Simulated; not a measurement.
Crystal: Nb2Ru.

```
CELL_PARAMETERS angstrom
0.00000 2.32965 6.62219
1.64377 0.00000 6.62219
1.64377 2.32965 0.00000
ATOMIC_POSITIONS crystal
Ru 0.00000 0.00000 0.00000
Nb 0.66041 0.66041 0.33959
Nb 0.33959 0.33959 0.66041
```

The cell comes from a database or a generator and needn't be the stable form of this composition.

Base run:

* Program: an electronic-structure code
* Functional: PBEsol
* Potentials or basis: all-electron LAPW, scalar-relativistic
* Cutoff: 243 eV
* Density cutoff: 971 eV
* Basis error allowed: 0.002 eV/atom
* k mesh: 10 × 10 × 10
* Occupations: fermi-dirac, width 0.05 eV
* Spin: no spin polarisation

Its results: pressure -9.7 GPa; largest force 0.099 eV/Å.

Question: The run is repeated on the same cell with these changes: functional from PBEsol to LDA. What comes out?

Answer: Pressure -13.9 GPa; largest force 0.153 eV/Å.

LDA binds more tightly than PBEsol, so the same cell stands under less pressure.

Not every run made on this cell is shown here.

Wall time of the runs with 3 atoms in the input: LDA band structure, 57 s; PBEsol band structure, 57 s. They ran on 2 threads of Arm Neoverse V2. This isn't a like-for-like benchmark. The hosts were shared with other jobs. The program was a development build.
